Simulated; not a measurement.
# HfO2: Mo on a Hf site, part 2 of 4

Aim: put Mo on a Hf site into a supercell of HfO2 (P2_12_12 host), relax it, and see where its spin, its levels and any extra charge sit.

DFT PBE, scalar-relativistic, plane waves, PAW.

## Step 4: The neutral defect

Contents of input.yaml:

```yaml
crystal:
  lattice:
    - [-5.080319, 5.164867, 4.890884]
    - [5.080319, -5.164867, 4.890884]
    - [5.080319, 5.164867, -4.890884]
  atoms:
    - { symbol: Mo, position: [0.0092014382, 0.0087863493, 0.2928760038], spin: 1.05 }
    - { symbol: Hf, position: [0.5061587839, 0.5038264729, 0.2811598546] }
    - { symbol: Hf, position: [0.5046124163, 0.0025783801, 0.7794796549] }
    - { symbol: Hf, position: [0.0047569102, 0.5028329566, 0.7795172794] }
    - { symbol: Hf, position: [0.7441307498, 0.0244015553, 0.4978504915] }
    - { symbol: Hf, position: [0.2465944897, 0.5242004432, 0.4980954909] }
    - { symbol: Hf, position: [0.2445471013, 0.0237520017, 1.0012211407] }
    - { symbol: Hf, position: [0.7469334608, 0.5268342667, 1.0007786132] }
    - { symbol: Hf, position: [0.7246285685, 0.224123147, 0.2198952565] }
    - { symbol: Hf, position: [0.2225510207, 0.7252924753, 0.2192947552] }
    - { symbol: Hf, position: [0.2244031405, 0.2254126063, 0.7246588996] }
    - { symbol: Hf, position: [0.7270751824, 0.7284059756, 0.7250629979] }
    - { symbol: Hf, position: [0.0260232423, 0.2454828692, 0.0039384627] }
    - { symbol: Hf, position: [0.5279825705, 0.7475841871, 0.0034005938] }
    - { symbol: Hf, position: [0.526195493, 0.2480955674, 0.5017832966] }
    - { symbol: Hf, position: [0.0268672095, 0.7455457591, 0.5010643651] }
    - { symbol: O, position: [0.9603353093, 0.4600246986, 0.0008503624] }
    - { symbol: O, position: [0.4605977299, 0.9601282972, 0.0007190802] }
    - { symbol: O, position: [0.4610897889, 0.4607100693, 0.5013311957] }
    - { symbol: O, position: [0.9605874362, 0.9599742785, 0.4984575719], spin: 0.2 }
    - { symbol: O, position: [0.2895727967, 0.288928554, 0.0020715655] }
    - { symbol: O, position: [0.7962804827, 0.7957562758, 0.007647587], spin: 0.2 }
    - { symbol: O, position: [0.7890215292, 0.2892481608, 0.499692405] }
    - { symbol: O, position: [0.2898580147, 0.7888152904, 0.4996073041] }
    - { symbol: O, position: [0.7547387271, 0.002738159, 0.2500649599], spin: 0.2 }
    - { symbol: O, position: [0.255129177, 0.5044384188, 0.2509653567] }
    - { symbol: O, position: [0.2533512534, 0.0029178479, 0.7504907437] }
    - { symbol: O, position: [0.7536333463, 0.5045460621, 0.7511544192] }
    - { symbol: O, position: [0.4973264795, 0.2467481991, 0.2511709262] }
    - { symbol: O, position: [0.9966157381, 0.7489241147, 0.250397691], spin: 0.2 }
    - { symbol: O, position: [0.9955274787, 0.2450039439, 0.7500923102] }
    - { symbol: O, position: [0.4969594054, 0.7453548046, 0.7510334571] }
    - { symbol: O, position: [0.2762516342, 0.101827411, 0.4889677198], spin: 0.2 }
    - { symbol: O, position: [0.7822723983, 0.6052481637, 0.4945914828] }
    - { symbol: O, position: [0.7777384617, 0.1016711667, 0.9883612008] }
    - { symbol: O, position: [0.2807665003, 0.6025092582, 0.9916520453] }
    - { symbol: O, position: [0.9699685635, 0.4615240042, 0.322100019] }
    - { symbol: O, position: [0.4690717664, 0.961302965, 0.3224175782] }
    - { symbol: O, position: [0.4695011141, 0.4609470956, 0.8232004578] }
    - { symbol: O, position: [0.9709538706, 0.9626689965, 0.8222990772] }
    - { symbol: O, position: [0.6124630165, 0.2885385176, 0.0083844791] }
    - { symbol: O, position: [0.1101115564, 0.7825198698, 0.0012129658] }
    - { symbol: O, position: [0.1096364102, 0.2823269562, 0.5027296757] }
    - { symbol: O, position: [0.6136186231, 0.789561628, 0.5105021078] }
    - { symbol: O, position: [0.1336168227, 0.1397827548, 0.1743641776], spin: 0.07 }
    - { symbol: O, position: [0.6366278154, 0.6441577588, 0.1763044382] }
    - { symbol: O, position: [0.6350051128, 0.1459701517, 0.6747472002] }
    - { symbol: O, position: [0.1389399649, 0.6415676278, 0.673741646] }
magnetization:
  spin_polarized: true
basis:
  ecutwfc: 420
  fft_grid_basis: typed
kpoints:
  mp_grid: { grid: [2, 2, 2] }
hamiltonian:
  xc: pbe
  pseudopotentials: { kind: paw }
scf:
  occupations: { method: gaussian, width: 0.05 }
output:
  forces: true
  stress: false
  eigenvalues: true
  bader: true
  write_density: true
  volumetric_format: npy
  populations: true
```

On the command line:

```
> dft run input.yaml --threads 4 --pin off --max-ram 10240MiB --backend cpu --events-out ev --progress --plain --runs-dir out
```

Log:

```text
Warning: RAYON_NUM_THREADS=4 ignored (pool sized by the plan → 4); use --threads N
[... 10 set-up lines as earlier in the session ...]
Crystal: 48 atoms, lattice volume = 513.331 Å³
Basis set: ecut = 420 eV, 10089 PW (Γ), exchange–correlation on 120×120×120 points (8 copies of the dense FFT grid, shifted against one another)
Bands: 359, of which v1, the nominal top of the filled ones, is band 298 counted from 1 (297 counted from 0)
[... 2 set-up lines as earlier in the session ...]
Magnetic group: BNS 1.1 (UNI 1), of the structure as read, at distance tolerance 8.0e-5 Å
k-points: 8
[... 7 set-up lines as earlier in the session ...]
Initial density: superposition of atomic densities (chi_scale 0.1, normalization cell, long waves kept (reshape's long-wave potential 0.33 eV rms))
Starting moments: Σ|m| = 2.12 μB on 7 of 48 sites
[... 2 set-up lines as earlier in the session ...]
SCF iter   1: F=—  HF=-259019.502251 eV  |F-HF|=—  |Δ(HF+E_count)|=         —  Δρ=6.35e-2 (↑6.35e-2 ↓5.31e-2)  dr2=1.69e2  dr2_m=3.67e-1  M=0.068 μB ∫|m|=0.296 μB  β_m=0.30  ethr=3.10e-3  ⟨swp⟩=5.0  Hψ=17244  notcnv=0  defer=372
Mixer restart at iter 1: flushing history
preconditioner: auto → Kerker (q_TF=auto, 2.797 Å⁻¹)  [metal: Δε(μ)=0.006 eV  Ē_g=18.934 eV  σ=0.050 eV  W_gap=0.06  n_scr=192 (ndim 8)  ℏωp=38.9 eV  f_vac=0.000  D(μ)=15.74/eV (n_scr^D=118)]
spin=Collinear: Kerker preconditioning applied to the charge; magnetization (m = ρ↑ − ρ↓) channel mixes plain (no charge-response kernel on spin).
SCF iter   2: F=—  HF=-259013.111499 eV  |F-HF|=—  |Δ(HF+E_count)|=    6.39e0  Δρ=4.20e-2 (↑4.20e-2 ↓3.57e-2)  dr2=8.63e1  dr2_m=1.79e-1  M=0.229 μB ∫|m|=0.389 μB  β_m=0.56  ethr=3.10e-3  ⟨swp⟩=2.0  Hψ=10754  notcnv=0  defer=852
SCF iter   3: F=—  HF=-259008.718288 eV  |F-HF|=—  |Δ(HF+E_count)|=    4.39e0  Δρ=2.36e-2 (↑2.36e-2 ↓1.66e-2)  dr2=6.02e0  dr2_m=9.25e-1  M=2.000 μB ∫|m|=2.069 μB  β_m=0.54  ethr=3.10e-3  ⟨swp⟩=5.1  Hψ=16389  notcnv=0  defer=858
SCF iter   4: F=—  HF=-259010.005867 eV  |F-HF|=—  |Δ(HF+E_count)|=    1.29e0  Δρ=1.49e-2 (↑1.49e-2 ↓8.30e-3)  dr2=2.25e0  dr2_m=3.04e-1  M=2.000 μB ∫|m|=2.085 μB  β_m=0.77  ethr=1.01e-3  ⟨swp⟩=2.4  Hψ=11707  notcnv=0  defer=905
SCF iter   5: F=—  HF=-259011.026096 eV  |F-HF|=—  |Δ(HF+E_count)|=    1.02e0  Δρ=3.72e-3 (↑3.57e-3 ↓3.72e-3)  dr2=3.73e-1  dr2_m=1.85e-2  M=2.000 μB ∫|m|=2.115 μB  β_m=0.74  ethr=3.78e-4  ⟨swp⟩=4.1  Hψ=10634  notcnv=0  defer=906
SCF iter   6: F=—  HF=-259010.929262 eV  |F-HF|=—  |Δ(HF+E_count)|=   9.68e-2  Δρ=2.12e-3 (↑2.12e-3 ↓2.01e-3)  dr2=1.71e-1  dr2_m=4.79e-3  M=2.000 μB ∫|m|=2.116 μB  β_m=0.87  ethr=6.27e-5  ⟨swp⟩=2.9  Hψ=10290  notcnv=0  defer=885
preconditioner: auto → Resta (q_TF=auto, 2.797 Å⁻¹)  ε∞=5.6  [insulator: Δε(μ)=1.371 eV  Ē_g=18.095 eV  σ=0.050 eV  W_gap=1.00  n_scr=192 (ndim 8)  ℏωp=38.9 eV  f_vac=0.006  D(μ)=0.00/eV (n_scr^D=0)  ε∞_Penn≈5.6]
spin=Collinear: Resta preconditioning applied to the charge; magnetization (m = ρ↑ − ρ↓) channel mixes plain (no charge-response kernel on spin).
SCF iter   7: F=—  HF=-259010.911033 eV  |F-HF|=—  |Δ(HF+E_count)|=   1.82e-2  Δρ=1.67e-3 (↑1.67e-3 ↓1.63e-3)  dr2=5.84e-2  dr2_m=1.68e-4  M=2.000 μB ∫|m|=2.117 μB  β_m=0.77  ethr=2.87e-5  ⟨swp⟩=2.0  Hψ=10339  notcnv=0  defer=885
SCF iter   8: F=—  HF=-259010.904761 eV  |F-HF|=—  |Δ(HF+E_count)|=   6.27e-3  Δρ=5.53e-4 (↑5.53e-4 ↓4.72e-4)  dr2=1.25e-2  dr2_m=8.15e-5  M=2.000 μB ∫|m|=2.117 μB  β_m=0.84  ethr=9.79e-6  ⟨swp⟩=2.4  Hψ=9541  notcnv=0  defer=882
SCF iter   9: F=—  HF=-259010.904063 eV  |F-HF|=—  |Δ(HF+E_count)|=   6.98e-4  Δρ=2.69e-4 (↑2.69e-4 ↓2.36e-4)  dr2=1.60e-3  dr2_m=3.06e-5  M=2.000 μB ∫|m|=2.115 μB  β_m=0.80  ethr=2.10e-6  ⟨swp⟩=2.1  Hψ=10087  notcnv=0  defer=882
SCF iter  10: F=—  HF=-259010.903822 eV  |F-HF|=—  |Δ(HF+E_count)|=   2.41e-4  Δρ=1.10e-4 (↑1.04e-4 ↓1.10e-4)  dr2=2.20e-4  dr2_m=3.12e-6  M=2.000 μB ∫|m|=2.115 μB  β_m=0.79  ethr=2.69e-7  ⟨swp⟩=2.0  Hψ=10808  notcnv=0  defer=882
SCF iter  11: F=—  HF=-259010.903831 eV  |F-HF|=—  |Δ(HF+E_count)|=   9.55e-6  Δρ=6.87e-5 (↑6.87e-5 ↓6.28e-5)  dr2=7.37e-5  dr2_m=3.21e-7  M=2.000 μB ∫|m|=2.114 μB  β_m=0.71  ethr=3.70e-8  ⟨swp⟩=2.0  Hψ=10496  notcnv=0  defer=882
SCF iter  12: F=—  HF=-259010.903797 eV  |F-HF|=—  |Δ(HF+E_count)|=   3.47e-5  Δρ=3.00e-5 (↑3.00e-5 ↓2.99e-5)  dr2=1.82e-5  dr2_m=9.27e-8  M=2.000 μB ∫|m|=2.114 μB  β_m=0.68  ethr=1.24e-8  ⟨swp⟩=2.0  Hψ=10496  notcnv=0  defer=882
SCF iter  13: F=—  HF=-259010.903796 eV  |F-HF|=—  |Δ(HF+E_count)|=   1.11e-6  Δρ=9.19e-6 (↑9.18e-6 ↓9.19e-6)  dr2=2.03e-6  dr2_m=4.63e-9  M=2.000 μB ∫|m|=2.114 μB  β_m=0.77  ethr=3.06e-9  ⟨swp⟩=2.0  Hψ=10392  notcnv=0  defer=882
SCF iter  14: F=—  HF=-259010.903796 eV  |F-HF|=—  |Δ(HF+E_count)|=   7.92e-7  Δρ=4.27e-6 (↑4.19e-6 ↓4.27e-6)  dr2=3.67e-7  dr2_m=1.35e-9  M=2.000 μB ∫|m|=2.114 μB  β_m=0.78  ethr=3.40e-10  ⟨swp⟩=2.0  Hψ=10368  notcnv=0  defer=882
SCF iter  15: F=—  HF=-259010.903796 eV  |F-HF|=—  |Δ(HF+E_count)|=   1.24e-7  Δρ=1.43e-6 (↑1.41e-6 ↓1.43e-6)  dr2=4.62e-8  dr2_m=3.21e-10  M=2.000 μB ∫|m|=2.114 μB  β_m=0.77  ethr=6.16e-11  ⟨swp⟩=2.0  Hψ=10392  notcnv=0  defer=882
SCF iter  16: F=-259010.903796 eV  HF=-259010.903796 eV  |F-HF|=1.49e-8  |Δ(HF+E_count)|=   9.05e-9  Δρ=8.79e-7 (↑8.79e-7 ↓8.26e-7)  dr2=1.33e-8  dr2_m=1.84e-11  M=2.000 μB ∫|m|=2.114 μB  ethr=7.75e-12  ⟨swp⟩=9.9  Hψ=27592  notcnv=0
SCF 1 converged in 16 iterations: F = -259010.903796 eV  dr2 = 1.33e-8
SCF converged after 16 iterations
Magnetization: 2.0000 μB (299.0000 up, 297.0000 down)
Absolute magnetization: 2.1223 μB (∫|ρ↑−ρ↓|, with the PAW one-centre terms)
Spin contamination: 0.0077 ħ² per cell (⟨S²⟩ above its minimum at these occupations)
Per-site moments (μB) at R_I (Å): [(1.0458504688629837, 0.833756032424855), (0.00031446774051194167, 0.8208217243892426), (0.00047174022920506005, 0.8264611387708092), (0.0008257314814273752, 0.8270184438609506), (0.0020431242570020155, 0.8249910548979457), (0.0024995522365247494, 0.8349574354383581), (0.004225941890448083, 0.8223474378750594), (0.0016227117542979405, 0.8282014783038277), (0.0031061650741815816, 0.8267385223148659), (0.0029146399175839386, 0.8259515084613765), (0.004031810370399143, 0.8258619458636556), (0.002064918035532102, 0.8222476336747446), (0.004562744819074787, 0.822891520281314), (0.0019134041463635322, 0.8271544744315228), (0.00316954055216889, 0.8343569285693464), (0.002400686560830797, 0.824977711161433), (0.0011472301298851755, 0.8880398752578289), (0.0012122159646414765, 0.8882922620783261), (0.0007606555584012729, 0.8820210211079029), (0.008388817900000647, 0.8666975962738516), (-0.0004592942775129835, 0.8817496323130336), (0.006714122785721457, 0.8945036564999442), (0.001461412850341077, 0.8890885416180938), (0.00126355986602122, 0.8885695952057534), (0.014454609338217198, 0.8737961309879474), (0.0007410734068589001, 0.879379219110708), (0.0011064600531337735, 0.8765818663469233), (-0.00013572220170504656, 0.8781626458871363), (0.000777969276681693, 0.8760234202659569), (0.01034983075013522, 0.8753151030146713), (0.0010894793424098856, 0.8806539694865122), (-0.00016271238657448485, 0.8796338762319563), (0.012062078452699378, 0.8343569285693464), (0.0009038892190684792, 0.824977711161433), (0.0015295046686590174, 0.822891520281314), (0.00017367760021545631, 0.8271544744315228), (0.000630009986310158, 0.8267385223148659), (0.0004469922894471461, 0.8259515084613765), (0.0015410083589435459, 0.8258619458636556), (0.0031062575209966224, 0.8222476336747446), (0.00011679904017957813, 0.8282014783038277), (0.0041693093678877085, 0.8223474378750594), (0.007048611324032658, 0.8349574354383581), (0.0008364664202096681, 0.8249910548979457), (0.0674233200348718, 0.833756032424855), (0.0018804985576808377, 0.8208217243892426), (0.00015830584273411868, 0.8264611387708092), (8.515619380728075e-5, 0.8270184438609506)]
Free energy (F): -259010.903796 eV
Harris-Foulkes:  -259010.903796 eV  (|F-HF|=1.49e-8)
Internal energy: -259010.903796 eV  (E = F + TS)
E sigma→0 (E₀):  -259010.903796 eV
Fermi energy:    18.326078 eV
--- Per-component energies (eV) ---
  E_band       = 780.693947
  E_kinetic    = 12400.033279
  E_local      = -88416.004196  (includes V_loc(G=0)·N_el)
  E_nonlocal   = -16962.763763
  E_hartree    = 40464.715515
  E_xc         = -7055.809465
  E_vxc        = -7250.594290  (∫ρ·V_xc dr)
  E_paw        = -112172.972021  (= ΣΔE_a)
  E_vpaw       = 20080.513724  (= ΣTr[D̂ρ^β])
  E_aug_tail   = 0.079660  (compensation charges beyond the density's cutoff)
  E_ewald      = -87268.182806
  E_smearing   = -0.000000  (= −TS)
  E_closure    = -0.000000  (closes the sum)
  Σ components = -259010.903796   (vs F -259010.903796, Δ=0.00e0)
--- Forces (eV/Å), atoms counted from 1 ---
  atom   1  Mo     0.00035710    -0.00575911    -0.00679929
  atom   2  Hf    -0.00348150    -0.00210785     0.00193986
  atom   3  Hf     0.00319801     0.00218889     0.00095029
  atom   4  Hf    -0.00173890     0.00344619     0.00002944
  atom   5  Hf     0.00248324    -0.00108775    -0.00280675
  atom   6  Hf     0.00137299     0.00204810    -0.00178135
  atom   7  Hf    -0.00398257    -0.00000006    -0.00421175
  atom   8  Hf    -0.00512830     0.00098120    -0.00594346
  atom   9  Hf    -0.00105876    -0.00562276     0.00173956
  atom  10  Hf    -0.00497883    -0.00036524     0.00221954
  atom  11  Hf    -0.00130893    -0.00418976     0.00557369
  atom  12  Hf     0.00446753     0.00304692    -0.00073972
  atom  13  Hf     0.00045947    -0.00754877     0.00080878
  atom  14  Hf     0.00005985    -0.00253233    -0.00389624
  atom  15  Hf    -0.00165997    -0.00096717    -0.00087976
  atom  16  Hf    -0.00194322     0.00731072    -0.00681727
  atom  17  O     -0.00294067    -0.00059958    -0.00097643
  atom  18  O     -0.00222346    -0.00071776     0.00226501
  atom  19  O      0.00001338    -0.00096153     0.00163255
  atom  20  O     -0.00757228    -0.00675911     0.00999263
  atom  21  O     -0.00161848     0.00059757     0.00144521
  atom  22  O      0.00230708     0.00681497    -0.00397456
  atom  23  O      0.00421490    -0.00078391    -0.00210311
  atom  24  O      0.00007279     0.00453785     0.00060012
  atom  25  O      0.00352435     0.01010967     0.00521500
  atom  26  O      0.00250636     0.00030981     0.00234422
  atom  27  O     -0.00120802     0.00070260     0.00110430
  atom  28  O     -0.00381101    -0.00191811    -0.00044104
  atom  29  O     -0.00030126     0.00165888     0.00254793
  atom  30  O      0.00812646     0.00222691     0.00379928
  atom  31  O      0.00046351     0.00028636     0.00156034
  atom  32  O     -0.00023631    -0.00336355    -0.00061898
  atom  33  O     -0.00068794    -0.00638418    -0.00812738
  atom  34  O      0.00031248     0.00001688     0.00060928
  atom  35  O     -0.00001234     0.00066856     0.00150068
  atom  36  O     -0.00000678     0.00125639    -0.00094580
  atom  37  O      0.00133284     0.00002703     0.00001441
  atom  38  O      0.00218762     0.00085406     0.00006247
  atom  39  O     -0.00087973    -0.00032233    -0.00556521
  atom  40  O      0.00054061    -0.00077226     0.00329493
  atom  41  O     -0.00001747    -0.00224602    -0.00312353
  atom  42  O      0.00208212    -0.00179682     0.00234310
  atom  43  O     -0.00192844    -0.00080628    -0.00521844
  atom  44  O      0.00033913    -0.00078267    -0.00026658
  atom  45  O      0.00588479     0.00591369     0.00308155
  atom  46  O      0.00089641     0.00180387     0.00407083
  atom  47  O      0.00037131     0.00147923     0.00124946
  atom  48  O      0.00112243     0.00009861     0.00326370
  max |Σ_I F_I| component: 2.84e-5 eV/Å
--- Band table (eV; the first three rows and the last of 16) ---
[... 4 lines left out ...]
--- Löwdin populations: 48 sites ---
  site symbol       q [e]    m [muB]
     0     Mo     12.6073     1.6846
     1     Hf     24.5976     0.0015
     2     Hf     24.5967     0.0015
     3     Hf     24.5985     0.0024
     4     Hf     24.5960     0.0081
     5     Hf     24.5895     0.0071
     6     Hf     24.5933     0.0108
     7     Hf     24.5953     0.0053
     8     Hf     24.5925     0.0099
     9     Hf     24.5915     0.0099
    10     Hf     24.5999     0.0152
    11     Hf     24.5958     0.0065
    12     Hf     24.5942     0.0110
    13     Hf     24.5973     0.0061
    14     Hf     24.5892     0.0081
    15     Hf     24.5959     0.0095
    16      O      6.6620     0.0012
    17      O      6.6619     0.0012
    18      O      6.6594     0.0004
    19      O      6.6476     0.0102
    20      O      6.6582    -0.0003
    21      O      6.6568     0.0037
    22      O      6.6616     0.0015
    23      O      6.6608     0.0012
    24      O      6.6138     0.0153
    25      O      6.6193     0.0007
    26      O      6.6211     0.0009
    27      O      6.6188    -0.0002
    28      O      6.6189     0.0007
    29      O      6.6128     0.0111
    30      O      6.6227     0.0010
    31      O      6.6191    -0.0002
    32      O      6.6650     0.0168
    33      O      6.6723     0.0011
    34      O      6.6616     0.0018
    35      O      6.6737     0.0003
    36      O      6.6719     0.0007
    37      O      6.6716     0.0005
    38      O      6.6721     0.0018
    39      O      6.6653     0.0032
    40      O      6.6745     0.0002
    41      O      6.6594     0.0047
    42      O      6.6664     0.0111
    43      O      6.6719     0.0010
    44      O      6.6778     0.0765
    45      O      6.6644     0.0019
    46      O      6.6706     0.0003
    47      O      6.6707     0.0003
  spilling = 0.002593 (of n_electrons = 596.000000)
--- Bader charges: 48 sites ---
  site symbol  charge [e]  shift [e]    m [muB]
     0     Mo      2.2002     0.0009     1.6046
     1     Hf      2.6318     0.0055     0.0008
     2     Hf      2.6322     0.0054     0.0011
     3     Hf      2.6320     0.0055     0.0019
     4     Hf      2.6317     0.0055     0.0049
     5     Hf      2.6370     0.0055     0.0051
     6     Hf      2.6312     0.0055     0.0095
     7     Hf      2.6331     0.0054     0.0042
     8     Hf      2.6316     0.0053     0.0073
     9     Hf      2.6322     0.0053     0.0070
    10     Hf      2.6263     0.0054     0.0089
    11     Hf      2.6290     0.0054     0.0047
    12     Hf      2.6296     0.0054     0.0100
    13     Hf      2.6311     0.0054     0.0049
    14     Hf      2.6364     0.0054     0.0064
    15     Hf      2.6312     0.0054     0.0057
    16      O     -1.3203     0.0023     0.0019
    17      O     -1.3203     0.0023     0.0020
    18      O     -1.3196     0.0024     0.0011
    19      O     -1.2599     0.0019     0.0243
    20      O     -1.3187     0.0024    -0.0001
    21      O     -1.2610     0.0016     0.0217
    22      O     -1.3212     0.0023     0.0019
    23      O     -1.3207     0.0023     0.0018
    24      O     -1.2595     0.0025     0.0376
    25      O     -1.3111     0.0031     0.0014
    26      O     -1.3113     0.0031     0.0020
    27      O     -1.3104     0.0031     0.0003
    28      O     -1.3111     0.0031     0.0015
    29      O     -1.2586     0.0025     0.0323
    30      O     -1.3119     0.0030     0.0019
    31      O     -1.3106     0.0031     0.0003
    32      O     -1.2536     0.0020     0.0292
    33      O     -1.3169     0.0027     0.0015
    34      O     -1.3092     0.0029     0.0036
    35      O     -1.3166     0.0026     0.0006
    36      O     -1.3179     0.0026     0.0016
    37      O     -1.3174     0.0027     0.0013
    38      O     -1.3171     0.0026     0.0023
    39      O     -1.3118     0.0028     0.0041
    40      O     -1.3173     0.0026     0.0005
    41      O     -1.3069     0.0030     0.0077
    42      O     -1.2595     0.0021     0.0218
    43      O     -1.3166     0.0027     0.0014
    44      O     -1.2473     0.0016     0.0991
    45      O     -1.3113     0.0029     0.0053
    46      O     -1.3155     0.0027     0.0005
    47      O     -1.3156     0.0027     0.0005
  estimated error of the sums over rays = 4.2e-4 e
```

Run time: 8.1 min. Hardware: 4 threads of Arm Neoverse N1, shared host; peak memory 4.7 GiB.

Spin density, up less down.

Spin density, up less down in a lattice plane of the grid's cell (edges 8.74 and 8.74 Å, at 0.009 of the third edge), which holds Mo and Hf and O.

Ten even steps from '0' (-0.03 e/Å³) to '9' (0.60 e/Å³):
```
000000000000000000000000
000000000000000000000000
000000000000000000000000
000000000000000000000000
000000000000000000000000
000000000000000000000000
000000000000000000000000
000000000000000000000000
000000000000000000000000
000000000000000000000000
000000000000000000000000
133100000000000000000001
596000000000000000000026
763100000000000000000048
676200000000000000000016
221000000000000000000146
000000000000000000000111
000000000000000000000000
000000000000000000000000
000000000000000000000000
```
Columns run along the first of these edges and rows up along the second, over one cell in 24 and 20 even steps from the bottom left corner. Atoms in the plane (fractional): Mo at (0.01, 0.29), Hf at (0.50, 0.78), Hf at (0.74, 0.50), Hf at (0.24, 0.00), O at (0.75, 0.25), O at (0.25, 0.75).

How large is the moment, and where does it sit?

The supercell carries 2.0 μB. The unpaired spin is localised: about 95 % lies on the atoms within 3.2 Å of the site, which are 20 % of all atoms; mostly on the Mo atom at the site (75 %) and one O atom 2.0 Å from the site (under 10 %).

Density of the defect cell less that of the perfect one in a lattice plane of the grid's cell (edges 8.74 and 8.74 Å, at 0.009 of the third edge), which holds Mo and Hf and O.

Values in e/Å³, 12 rows by 12 columns:
```
 -0.09  -0.03  -0.36  -0.78  -0.02  -0.02  -0.03   0.00   0.04   0.05   0.00   0.00
  0.43   0.03   0.00   0.08   0.01   0.00   0.00  -0.05   0.00   0.00   0.00   0.10
  0.07   0.01   0.05  -0.02  -0.10   0.03   0.02  -0.02   0.00   0.00   0.00   0.06
  0.00   0.00  -0.01  -0.09  -0.01   0.00   0.00   0.00   0.00   0.00   0.00   0.00
 -0.12  -0.02   0.00   0.00   0.00   0.00   0.00   0.00   0.01   0.06  -0.02  -0.01
 -0.20  -0.01   0.03   0.09   0.00   0.00   0.00   0.00   0.26  -0.08  -0.10  -0.03
  0.10   0.16   0.06   0.01  -0.01   0.00  -0.08  -0.04   0.06  -0.12  -0.01   0.01
 -7.78  -2.09   0.00  -0.01   0.00   0.12   0.26   0.00   0.00   0.05   0.02   0.10
-18.63  -1.24   0.02   0.00   0.00   0.05   0.05   0.00  -0.02  -0.04  -0.04  -1.66
 -0.40   0.03   0.01   0.00   0.00   0.01   0.01   0.00  -0.02  -0.06  -0.01  -0.09
  0.01   0.04   0.06   0.64   0.11   0.02   0.03  -0.01   0.00   0.00   0.00   0.00
  0.00   0.01   0.51   0.43  -0.11  -0.04  -0.28  -0.02   0.02   0.07   0.01   0.00
```
Columns run along the first of these edges and rows up along the second, over one cell in 12 and 12 even steps from the bottom left corner. Atoms in the plane (fractional): Mo at (0.01, 0.29), Hf at (0.50, 0.78), Hf at (0.74, 0.50), Hf at (0.24, 0.00), O at (0.75, 0.25), O at (0.25, 0.75).

[end of part 2 of 4]
